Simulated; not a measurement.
**CuHO+ (doublet): PBE, BLYP, r2SCAN, B97M-V, PBE0, B3LYP, wB97M-V, B2PLYP over vertical gaps between states, def2-QZVPP**

How well do these functionals follow the top wave-function level for CuHO+ (doublet) over vertical gaps between states?

Program: an electronic-structure code, Gaussian basis. Level of theory: def2-QZVPP, all electrons in the functionals, frozen cores in the correlation of double hybrids and RPA. These are calculated values, not measurements.

Plan: PBE, BLYP, r2SCAN, B97M-V, PBE0, B3LYP, wB97M-V, B2PLYP, at charge 1, doublet; charge 1, quartet.

### 1 The system

The geometry is a PBE0/def2-TZVP stationary point (not a proven minimum).

3 atoms, charge 1, spin multiplicity 2.

Atoms are counted from 1 here; the program's logs count them from 0.

Bond lengths: Cu1–O2 1.807 Å, O2–H3 0.976 Å. Angles: Cu1–O2–H3 124.7°.

No dispersion term is added; B97M-V, wB97M-V hold VV10 nonlocal correlation. B3LYP takes the VWN-RPA correlation.

The geometry shown and the zero of energy belong to the point charge 1, doublet. The yardstick, UCCSD(T), and other wave-function levels (R restricted, U unrestricted, valence and pair active spaces) come from earlier runs.

### 2 PBE, charge 1, doublet

in.yaml

```yaml
crystal:
  periodic: [false, false, false]
  atoms:
    - {symbol: Cu, position_ang: [0.000000, 0.015158, 0.388300]}
    - {symbol: O, position_ang: [0.000000, -0.102005, -1.414914]}
    - {symbol: H, position_ang: [0.000000, 0.663520, -2.021070]}
basis:
  gaussian: {orbitals: "def2-QZVPP.json"}
total_charge: 1
magnetization: {spin_polarized: true, initial_magnetization: 1}
hamiltonian: {xc: {name: PBE}}
output: {orbitals: {seedname: orbitals}}
```

Launch:

```bash
$ dft run in.yaml --threads 2 --pin off --events-out ev --progress --plain --max-ram 24576MiB --backend cuda --devices 0, --max-vram 18GiB
```

Standard output:

```text
Functional definition: PBE
  name "PBE"
  cite "Perdew, Burke & Ernzerhof, Phys. Rev. Lett. 77, 3865 (1996) doi:10.1103/PhysRevLett.77.3865"
  parent pbe
  parameter kappa = 0.804
  parameter beta = 0.06672455060314922
  exchange = pbe_x(kappa = kappa, mu = beta*pi^2/3)
  correlation = pbe_c(beta = beta)
800 factors; their error is unknown
mean field evaluation 1: about -46661.7035 eV, gradient 1.2e2 eV
mean field evaluation 2: about -45794.1528 eV, gradient 4.0e2 eV
mean field evaluation 4: about -46676.4535 eV, gradient 5.6e1 eV
mean field evaluation 8: about -46688.2763 eV, gradient 1.6e0 eV
mean field evaluation 16: about -46688.2749 eV, gradient 2.3e-3 eV
mean field evaluation 32: about -46681.2867 eV, gradient 4.0e1 eV
mean field evaluation 64: about -46688.0052 eV, gradient 1.6e-3 eV
mean field evaluation 96: about -46686.5836 eV, gradient 2.4e0 eV
mean field -46688.27488941 eV, -1715.7624557365 hartree, gradient 6.9e-6 eV, S^2 0.753634; 7 other end points of the search recorded, 0 dependent functions left out
reference -46688.27492610 eV, -1715.7624570848 hartree; 19, 18 occupied and 168, 169 virtual orbitals, 800 factors
Total energy: -46688.27492610 eV, -1715.7624570848 hartree
```

Run time: 12 s. Hardware: 1 × H100 (card shared with other runs) with 2 threads of AMD EPYC 7R13, shared host; peak host memory 0.8 GiB.

From the report: ⟨S²⟩ of the determinant 0.754 (pure doublet: 0.75).

### 3 PBE, charge 1, quartet

in.yaml: that of step 2 with these lines changed.

```diff
@@ -9,3 +9,3 @@
 total_charge: 1
-magnetization: {spin_polarized: true, initial_magnetization: 1}
+magnetization: {spin_polarized: true, initial_magnetization: 3}
 hamiltonian: {xc: {name: PBE}}
```

Same command.

Standard output:

```text
Functional definition: PBE
  name "PBE"
  cite "Perdew, Burke & Ernzerhof, Phys. Rev. Lett. 77, 3865 (1996) doi:10.1103/PhysRevLett.77.3865"
  parent pbe
  parameter kappa = 0.804
  parameter beta = 0.06672455060314922
  exchange = pbe_x(kappa = kappa, mu = beta*pi^2/3)
  correlation = pbe_c(beta = beta)
800 factors; their error is unknown
mean field evaluation 1: about -46661.3225 eV, gradient 1.1e2 eV
mean field evaluation 2: about -45723.6006 eV, gradient 3.9e2 eV
mean field evaluation 4: about -46674.0493 eV, gradient 5.9e1 eV
mean field evaluation 8: about -46684.7459 eV, gradient 2.1e0 eV
mean field evaluation 16: about -46684.7501 eV, gradient 3.4e-2 eV
mean field evaluation 32: about -46684.4283 eV, gradient 1.0e1 eV
mean field evaluation 64: about -46683.4361 eV, gradient 2.0e-4 eV
mean field evaluation 96: about -46671.4574 eV, gradient 5.8e1 eV
mean field evaluation 128: about -46684.1108 eV, gradient 6.0e0 eV
mean field -46684.75012706 eV, -1715.6329231094 hartree, gradient 3.5e-5 eV, S^2 3.754170; 14 other end points of the search recorded, 0 dependent functions left out
reference -46684.75017693 eV, -1715.6329249421 hartree; 20, 17 occupied and 167, 170 virtual orbitals, 800 factors
Total energy: -46684.75017693 eV, -1715.6329249421 hartree
```

Wall time 8 s (1 × H100 (card shared with other runs) with 2 threads of AMD EPYC 7R13, shared host); peak host memory 0.82 GiB.

From the report: ⟨S²⟩ of the determinant 3.754 (pure quartet: 3.75).

From charge 1, doublet: +3.525 eV.

### 4 BLYP, charge 1, doublet

in.yaml: that of step 3 with these lines changed.

```diff
@@ -9,4 +9,3 @@
 total_charge: 1
-magnetization: {spin_polarized: true, initial_magnetization: 3}
-hamiltonian: {xc: {name: PBE}}
-output: {orbitals: {seedname: orbitals}}
+magnetization: {spin_polarized: true, initial_magnetization: 1}
+hamiltonian: {xc: {name: BLYP}}
```

The command is unchanged.

Standard output:

```text
Functional definition: BLYP
  name "BLYP"
  cite "Becke, Phys. Rev. A 38, 3098 (1988) doi:10.1103/PhysRevA.38.3098"
  cite "Lee, Yang & Parr, Phys. Rev. B 37, 785 (1988) doi:10.1103/PhysRevB.37.785"
  parameter beta = 0.0042
  parameter a = 0.04918
  parameter b = 0.132
  parameter c = 0.2533
  parameter d = 0.349
  exchange = b88_x(beta = beta)
  correlation = lyp_c(a = a, b = b, c = c, d = d)
800 factors; their error is unknown
mean field evaluation 1: about -46672.5971 eV, gradient 1.2e2 eV
mean field evaluation 2: about -45808.8729 eV, gradient 4.1e2 eV
mean field evaluation 4: about -46687.3610 eV, gradient 5.7e1 eV
mean field evaluation 8: about -46699.5781 eV, gradient 1.2e0 eV
mean field evaluation 16: about -46699.5739 eV, gradient 5.9e-3 eV
mean field evaluation 32: about -46692.5804 eV, gradient 4.0e1 eV
mean field evaluation 64: about -46699.2959 eV, gradient 1.2e-1 eV
mean field evaluation 96: about -46697.9580 eV, gradient 1.3e1 eV
mean field -46699.57387605 eV, -1716.1776858367 hartree, gradient 6.0e-6 eV, S^2 0.753737; 7 other end points of the search recorded, 0 dependent functions left out
reference -46699.57413433 eV, -1716.1776953285 hartree; 19, 18 occupied and 168, 169 virtual orbitals, 800 factors
Total energy: -46699.57413433 eV, -1716.1776953285 hartree
```

Wall time 9.5 s (1 × H100 (card shared with other runs) with 2 threads of AMD EPYC 7R13, shared host); peak host memory 0.81 GiB.

From the report: ⟨S²⟩ of the determinant 0.754 (pure doublet: 0.75).

### 5 BLYP, charge 1, quartet

in.yaml: that of step 4 with these lines changed.

```diff
@@ -9,3 +9,3 @@
 total_charge: 1
-magnetization: {spin_polarized: true, initial_magnetization: 1}
+magnetization: {spin_polarized: true, initial_magnetization: 3}
 hamiltonian: {xc: {name: BLYP}}
```

Launched as before.

Standard output:

```text
Functional definition: BLYP
  name "BLYP"
  cite "Becke, Phys. Rev. A 38, 3098 (1988) doi:10.1103/PhysRevA.38.3098"
  cite "Lee, Yang & Parr, Phys. Rev. B 37, 785 (1988) doi:10.1103/PhysRevB.37.785"
  parameter beta = 0.0042
  parameter a = 0.04918
  parameter b = 0.132
  parameter c = 0.2533
  parameter d = 0.349
  exchange = b88_x(beta = beta)
  correlation = lyp_c(a = a, b = b, c = c, d = d)
800 factors; their error is unknown
mean field evaluation 1: about -46673.2194 eV, gradient 1.1e2 eV
mean field evaluation 2: about -45742.5974 eV, gradient 3.9e2 eV
mean field evaluation 4: about -46691.0986 eV, gradient 4.0e1 eV
mean field evaluation 8: about -46696.0726 eV, gradient 2.4e0 eV
mean field evaluation 16: about -46696.0802 eV, gradient 7.3e-4 eV
mean field evaluation 32: about -46688.6880 eV, gradient 4.5e1 eV
mean field evaluation 64: about -46694.6987 eV, gradient 2.2e0 eV
mean field evaluation 96: about -46694.5318 eV, gradient 1.8e1 eV
mean field evaluation 128: about -46694.8889 eV, gradient 1.1e1 eV
mean field -46696.08023083 eV, -1716.0492967431 hartree, gradient 1.8e-5 eV, S^2 3.754356; 14 other end points of the search recorded, 0 dependent functions left out
reference -46696.08050301 eV, -1716.0493067453 hartree; 20, 17 occupied and 167, 170 virtual orbitals, 800 factors
Total energy: -46696.08050301 eV, -1716.0493067453 hartree
```

Run time: 7.5 s. Hardware: 1 × H100 (card shared with other runs) with 2 threads of AMD EPYC 7R13, shared host; peak host memory 0.81 GiB.

From the report: ⟨S²⟩ of the determinant 3.754 (pure quartet: 3.75).

From charge 1, doublet: +3.494 eV.

### 6 r2SCAN, charge 1, doublet

in.yaml: that of step 5 with these lines changed.

```diff
@@ -9,3 +9,3 @@
 total_charge: 1
-magnetization: {spin_polarized: true, initial_magnetization: 3}
-hamiltonian: {xc: {name: BLYP}}
+magnetization: {spin_polarized: true, initial_magnetization: 1}
+hamiltonian: {xc: {name: r2SCAN}}
```

The command is unchanged.

Standard output:

```text
Functional definition: r2SCAN
  name "r2SCAN"
  cite "Furness, Kaplan, Ning, Perdew & Sun, J. Phys. Chem. Lett. 11, 8208 (2020) doi:10.1021/acs.jpclett.0c02405"
  cite "Furness, Kaplan, Ning, Perdew & Sun, J. Phys. Chem. Lett. 11, 9248 (2020) doi:10.1021/acs.jpclett.0c03077"
  parent r2scan
  parameter k0 = 0.174
  parameter k1 = 0.065
  parameter a1 = 4.9479
  exchange = r2scan_x(k0 = k0, k1 = k1, a1 = a1)
  correlation = r2scan_c
800 factors; their error is unknown
mean field evaluation 1: about -46670.5487 eV, gradient 1.2e2 eV
mean field evaluation 2: about -45798.6316 eV, gradient 4.0e2 eV
mean field evaluation 4: about -46688.4450 eV, gradient 5.5e1 eV
mean field evaluation 8: about -46695.5776 eV, gradient 1.2e0 eV
mean field evaluation 16: about -46695.5755 eV, gradient 1.8e-3 eV
mean field evaluation 32: about -46693.4870 eV, gradient 1.1e1 eV
mean field evaluation 64: about -46695.3567 eV, gradient 1.5e0 eV
mean field -46695.57547276 eV, -1716.0307472261 hartree, gradient 4.6e-6 eV, S^2 0.757436; 8 other end points of the search recorded, 0 dependent functions left out
reference -46695.57548506 eV, -1716.0307476781 hartree; 19, 18 occupied and 168, 169 virtual orbitals, 800 factors
Total energy: -46695.57548506 eV, -1716.0307476781 hartree
```

Run time: 7.5 s. Hardware: 1 × H100 (card shared with other runs) with 2 threads of AMD EPYC 7R13, shared host; peak host memory 0.84 GiB.

From the report: ⟨S²⟩ of the determinant 0.757 (pure doublet: 0.75).

### 7 r2SCAN, charge 1, quartet

in.yaml: that of step 6 with these lines changed.

```diff
@@ -9,3 +9,3 @@
 total_charge: 1
-magnetization: {spin_polarized: true, initial_magnetization: 1}
+magnetization: {spin_polarized: true, initial_magnetization: 3}
 hamiltonian: {xc: {name: r2SCAN}}
```

The command is unchanged.

Standard output:

```text
Functional definition: r2SCAN
  name "r2SCAN"
  cite "Furness, Kaplan, Ning, Perdew & Sun, J. Phys. Chem. Lett. 11, 8208 (2020) doi:10.1021/acs.jpclett.0c02405"
  cite "Furness, Kaplan, Ning, Perdew & Sun, J. Phys. Chem. Lett. 11, 9248 (2020) doi:10.1021/acs.jpclett.0c03077"
  parent r2scan
  parameter k0 = 0.174
  parameter k1 = 0.065
  parameter a1 = 4.9479
  exchange = r2scan_x(k0 = k0, k1 = k1, a1 = a1)
  correlation = r2scan_c
800 factors; their error is unknown
mean field evaluation 1: about -46668.6761 eV, gradient 1.1e2 eV
mean field evaluation 2: about -45744.7747 eV, gradient 3.9e2 eV
mean field evaluation 4: about -46676.5103 eV, gradient 7.1e1 eV
mean field evaluation 8: about -46692.2646 eV, gradient 1.6e0 eV
mean field evaluation 16: about -46692.2946 eV, gradient 1.7e-1 eV
mean field evaluation 32: about -46690.7336 eV, gradient 2.1e1 eV
mean field evaluation 64: about -46692.2947 eV, gradient 1.9e-3 eV
mean field evaluation 96: about -46692.0961 eV, gradient 7.9e-1 eV
mean field -46692.29466831 eV, -1715.9101798864 hartree, gradient 2.4e-5 eV, S^2 3.757616; 14 other end points of the search recorded, 0 dependent functions left out
reference -46692.29468602 eV, -1715.9101805372 hartree; 20, 17 occupied and 167, 170 virtual orbitals, 800 factors
Total energy: -46692.29468602 eV, -1715.9101805372 hartree
```

Wall time 12 s (1 × H100 (card shared with other runs) with 2 threads of AMD EPYC 7R13, shared host); peak host memory 0.85 GiB.

From the report: ⟨S²⟩ of the determinant 3.758 (pure quartet: 3.75).

From charge 1, doublet: +3.281 eV.

### 8 B97M-V, charge 1, doublet

in.yaml: that of step 7 with these lines changed.

```diff
@@ -9,3 +9,3 @@
 total_charge: 1
-magnetization: {spin_polarized: true, initial_magnetization: 3}
-hamiltonian: {xc: {name: r2SCAN}}
+magnetization: {spin_polarized: true, initial_magnetization: 1}
+hamiltonian: {xc: {name: B97M-V}}
```

Launched as before.

Standard output:

```text
Functional definition: B97M-V
  name "B97M-V"
  cite "Mardirossian & Head-Gordon, J. Chem. Phys. 142, 074111 (2015) doi:10.1063/1.4907719"
  cite "Becke, J. Chem. Phys. 107, 8554 (1997) doi:10.1063/1.475007"
  cite "Vydrov & Van Voorhis, J. Chem. Phys. 133, 244103 (2010) doi:10.1063/1.3521275"
  # Of w^i u^j: cxij and so on, Table III.
  parameter cx00 = 1.000
  parameter cx01 = 1.308
  parameter cx02 = 1.901
  parameter cx10 = 0.416
  parameter cx11 = 3.070
  parameter css00 = 1.000
  parameter css02 = -1.855
  parameter css10 = -5.668
  parameter css32 = -20.497
  parameter css42 = -20.364
  parameter cos00 = 1.000
  parameter cos01 = 1.573
  parameter cos03 = -6.298
  parameter cos10 = 2.535
  parameter cos32 = -6.427
  parameter b = 6.0
  parameter c = 0.01
  gx(w, u) = cx00 + cx01*u + cx02*u^2 + (cx10 + cx11*u)*w
  gss(w, u) = css00 + css02*u^2 + css10*w + (css32*w^3 + css42*w^4)*u^2
  gos(w, u) = cos00 + cos01*u + cos03*u^3 + cos10*w + cos32*w^3*u^2
  exchange = spin_sum(e_x_unif_s*gx(b97_w, b97_u_x))
  correlation = spin_sum(e_c_pw_mod_same_spin*gss(b97_w, b97_u_same))
      + integral(e_c_pw_mod_opposite_spin*gos(b97_w_opposite, b97_u_opposite)) + vv10(b, c)
800 factors; their error is unknown
mean field evaluation 1: about -46661.6358 eV, gradient 1.2e2 eV
mean field evaluation 2: about -45785.7296 eV, gradient 3.9e2 eV
mean field evaluation 4: about -46679.2689 eV, gradient 5.7e1 eV
mean field evaluation 8: about -46686.9412 eV, gradient 5.4e-1 eV
mean field evaluation 16: about -46686.9360 eV, gradient 5.2e-4 eV
mean field evaluation 32: about -46686.6945 eV, gradient 1.0e-1 eV
mean field evaluation 64: about -46686.5715 eV, gradient 5.8e0 eV
mean field -46686.93604840 eV, -1715.7132542369 hartree, gradient 5.9e-6 eV, S^2 0.756865; 7 other end points of the search recorded, 0 dependent functions left out
reference -46686.93609845 eV, -1715.7132560761 hartree; 19, 18 occupied and 168, 169 virtual orbitals, 800 factors
Total energy: -46686.93609845 eV, -1715.7132560761 hartree
```

It took 7 s on 1 × H100 (card shared with other runs) with 2 threads of AMD EPYC 7R13, shared host; peak host memory 0.92 GiB.

From the report: ⟨S²⟩ of the determinant 0.757 (pure doublet: 0.75).

### 9 B97M-V, charge 1, quartet

in.yaml: that of step 8 with these lines changed.

```diff
@@ -9,3 +9,3 @@
 total_charge: 1
-magnetization: {spin_polarized: true, initial_magnetization: 1}
+magnetization: {spin_polarized: true, initial_magnetization: 3}
 hamiltonian: {xc: {name: B97M-V}}
```

Same command.

Standard output:

```text
Functional definition: B97M-V
  name "B97M-V"
  cite "Mardirossian & Head-Gordon, J. Chem. Phys. 142, 074111 (2015) doi:10.1063/1.4907719"
  cite "Becke, J. Chem. Phys. 107, 8554 (1997) doi:10.1063/1.475007"
  cite "Vydrov & Van Voorhis, J. Chem. Phys. 133, 244103 (2010) doi:10.1063/1.3521275"
  # Of w^i u^j: cxij and so on, Table III.
  parameter cx00 = 1.000
  parameter cx01 = 1.308
  parameter cx02 = 1.901
  parameter cx10 = 0.416
  parameter cx11 = 3.070
  parameter css00 = 1.000
  parameter css02 = -1.855
  parameter css10 = -5.668
  parameter css32 = -20.497
  parameter css42 = -20.364
  parameter cos00 = 1.000
  parameter cos01 = 1.573
  parameter cos03 = -6.298
  parameter cos10 = 2.535
  parameter cos32 = -6.427
  parameter b = 6.0
  parameter c = 0.01
  gx(w, u) = cx00 + cx01*u + cx02*u^2 + (cx10 + cx11*u)*w
  gss(w, u) = css00 + css02*u^2 + css10*w + (css32*w^3 + css42*w^4)*u^2
  gos(w, u) = cos00 + cos01*u + cos03*u^3 + cos10*w + cos32*w^3*u^2
  exchange = spin_sum(e_x_unif_s*gx(b97_w, b97_u_x))
  correlation = spin_sum(e_c_pw_mod_same_spin*gss(b97_w, b97_u_same))
      + integral(e_c_pw_mod_opposite_spin*gos(b97_w_opposite, b97_u_opposite)) + vv10(b, c)
800 factors; their error is unknown
mean field evaluation 1: about -46658.8069 eV, gradient 1.2e2 eV
mean field evaluation 2: about -45709.5010 eV, gradient 3.9e2 eV
mean field evaluation 4: about -46666.2233 eV, gradient 7.3e1 eV
mean field evaluation 8: about -46683.5803 eV, gradient 1.6e0 eV
mean field evaluation 16: about -46683.6123 eV, gradient 1.9e-1 eV
mean field evaluation 32: about -46683.6125 eV, gradient 2.7e-5 eV
mean field -46683.61246876 eV, -1715.5911149378 hartree, gradient 2.7e-5 eV, S^2 3.756161; 6 other end points of the search recorded, 0 dependent functions left out
reference -46683.61254045 eV, -1715.5911175724 hartree; 20, 17 occupied and 167, 170 virtual orbitals, 800 factors
Total energy: -46683.61254045 eV, -1715.5911175724 hartree
```

Run time: 5.5 s. Hardware: 1 × H100 (card shared with other runs) with 2 threads of AMD EPYC 7R13, shared host; peak host memory 0.91 GiB.

From the report: ⟨S²⟩ of the determinant 3.756 (pure quartet: 3.75).

From charge 1, doublet: +3.324 eV.

### 10 PBE0, charge 1, doublet

in.yaml: that of step 9 with these lines changed.

```diff
@@ -9,3 +9,4 @@
 total_charge: 1
-magnetization: {spin_polarized: true, initial_magnetization: 3}
-hamiltonian: {xc: {name: B97M-V}}
+magnetization: {spin_polarized: true, initial_magnetization: 1}
+hamiltonian: {xc: {name: PBE0}}
+output: {orbitals: {seedname: orbitals}}
```

The command is unchanged.

Standard output:

```text
Functional definition: PBE0
  name "PBE0"
  cite "Adamo & Barone, J. Chem. Phys. 110, 6158 (1999) doi:10.1063/1.478522"
  cite "Perdew, Burke & Ernzerhof, Phys. Rev. Lett. 77, 3865 (1996) doi:10.1103/PhysRevLett.77.3865"
  parent pbe
  parameter a = 0.25
  parameter kappa = 0.804
  parameter beta = 0.06672455060314922
  exchange = (1 - a)*pbe_x(kappa = kappa, mu = beta*pi^2/3) + a*exact_x
  correlation = pbe_c(beta = beta)
894 factors; their error is unknown
mean field evaluation 1: about -46665.6377 eV, gradient 1.2e2 eV
mean field evaluation 2: about -45809.6849 eV, gradient 4.0e2 eV
mean field evaluation 4: about -46682.7698 eV, gradient 4.2e1 eV
mean field evaluation 8: about -46687.8715 eV, gradient 7.5e-1 eV
mean field evaluation 16: about -46688.0598 eV, gradient 2.0e-3 eV
mean field evaluation 32: about -46688.0344 eV, gradient 2.5e0 eV
mean field -46688.05980435 eV, -1715.7545515062 hartree, gradient 5.9e-6 eV, S^2 0.758058; 2 other end points of the search recorded, 0 dependent functions left out
reference -46688.05982814 eV, -1715.7545523805 hartree; 19, 18 occupied and 168, 169 virtual orbitals, 894 factors
Total energy: -46688.05982814 eV, -1715.7545523805 hartree
```

Run time: 6.5 s. Hardware: 1 × H100 (card shared with other runs) with 2 threads of AMD EPYC 7R13, shared host; peak host memory 0.83 GiB.

From the report: ⟨S²⟩ of the determinant 0.758 (pure doublet: 0.75).

### 11 PBE0, charge 1, quartet

in.yaml: that of step 10 with these lines changed.

```diff
@@ -9,3 +9,3 @@
 total_charge: 1
-magnetization: {spin_polarized: true, initial_magnetization: 1}
+magnetization: {spin_polarized: true, initial_magnetization: 3}
 hamiltonian: {xc: {name: PBE0}}
```

The command is unchanged.

Standard output:

```text
Functional definition: PBE0
  name "PBE0"
  cite "Adamo & Barone, J. Chem. Phys. 110, 6158 (1999) doi:10.1063/1.478522"
  cite "Perdew, Burke & Ernzerhof, Phys. Rev. Lett. 77, 3865 (1996) doi:10.1103/PhysRevLett.77.3865"
  parent pbe
  parameter a = 0.25
  parameter kappa = 0.804
  parameter beta = 0.06672455060314922
  exchange = (1 - a)*pbe_x(kappa = kappa, mu = beta*pi^2/3) + a*exact_x
  correlation = pbe_c(beta = beta)
894 factors; their error is unknown
mean field evaluation 1: about -46661.1963 eV, gradient 1.1e2 eV
mean field evaluation 2: about -45715.0297 eV, gradient 3.9e2 eV
mean field evaluation 4: about -46663.4661 eV, gradient 8.4e1 eV
mean field evaluation 8: about -46684.2353 eV, gradient 2.9e0 eV
mean field evaluation 16: about -46684.5815 eV, gradient 1.3e-1 eV
mean field evaluation 32: about -46684.7623 eV, gradient 9.6e-4 eV
mean field -46684.76226300 eV, -1715.6333690968 hartree, gradient 1.9e-5 eV, S^2 3.754994; 5 other end points of the search recorded, 0 dependent functions left out
reference -46684.76229947 eV, -1715.6333704369 hartree; 20, 17 occupied and 167, 170 virtual orbitals, 894 factors
Total energy: -46684.76229947 eV, -1715.6333704369 hartree
```

Wall time 7 s (1 × H100 (card shared with other runs) with 2 threads of AMD EPYC 7R13, shared host); peak host memory 0.83 GiB.

From the report: ⟨S²⟩ of the determinant 3.755 (pure quartet: 3.75).

From charge 1, doublet: +3.298 eV.

[end of part 1 of 2]
